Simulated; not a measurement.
Ge2W: the effect of functional

Crystal: Ge2W.

```
CELL_PARAMETERS angstrom
-1.63756 1.63756 4.04064
1.63756 -1.63756 4.04064
1.63756 1.63756 -4.04064
ATOMIC_POSITIONS crystal
W 0.00000 0.00000 0.00000
Ge 0.66670 0.66670 0.00000
Ge 0.33330 0.33330 0.00000
```

The cell isn't the ideal one: volume scaled by 0.96.

Alike in all runs:

| Quantity | Value |
| --- | --- |
| Program | unnamed code |
| Task | single point |
| Potentials or basis | all-electron LAPW, scalar-relativistic |
| Cutoff | 255 eV (chosen from the basis error) |
| Basis error allowed | 0.002 eV/atom |
| k mesh | 11 × 11 × 11 |
| Occupations | fermi-dirac, width 0.05 eV |
| Spin | no spin polarisation |

```csv
functional,pressure (GPa),largest force (eV/Å)
LDA,1.9,0.61
PBEsol,6.1,0.55
r2SCAN,?,?
```

**Question.** What does the run with functional r2SCAN give?

**Answer.** Pressure 8.0 GPa; largest force 0.62 eV/Å.

Caveats: the cell's inner coordinates are idealised or old, which leaves forces on the atoms.

Time and hardware: 3 timed runs behind this (inputs of 3 atoms) took 38 to 48 s of wall time each, on 2 threads of Arm Neoverse V1 or Arm Neoverse V2. The hosts were shared, and the program was a development build.
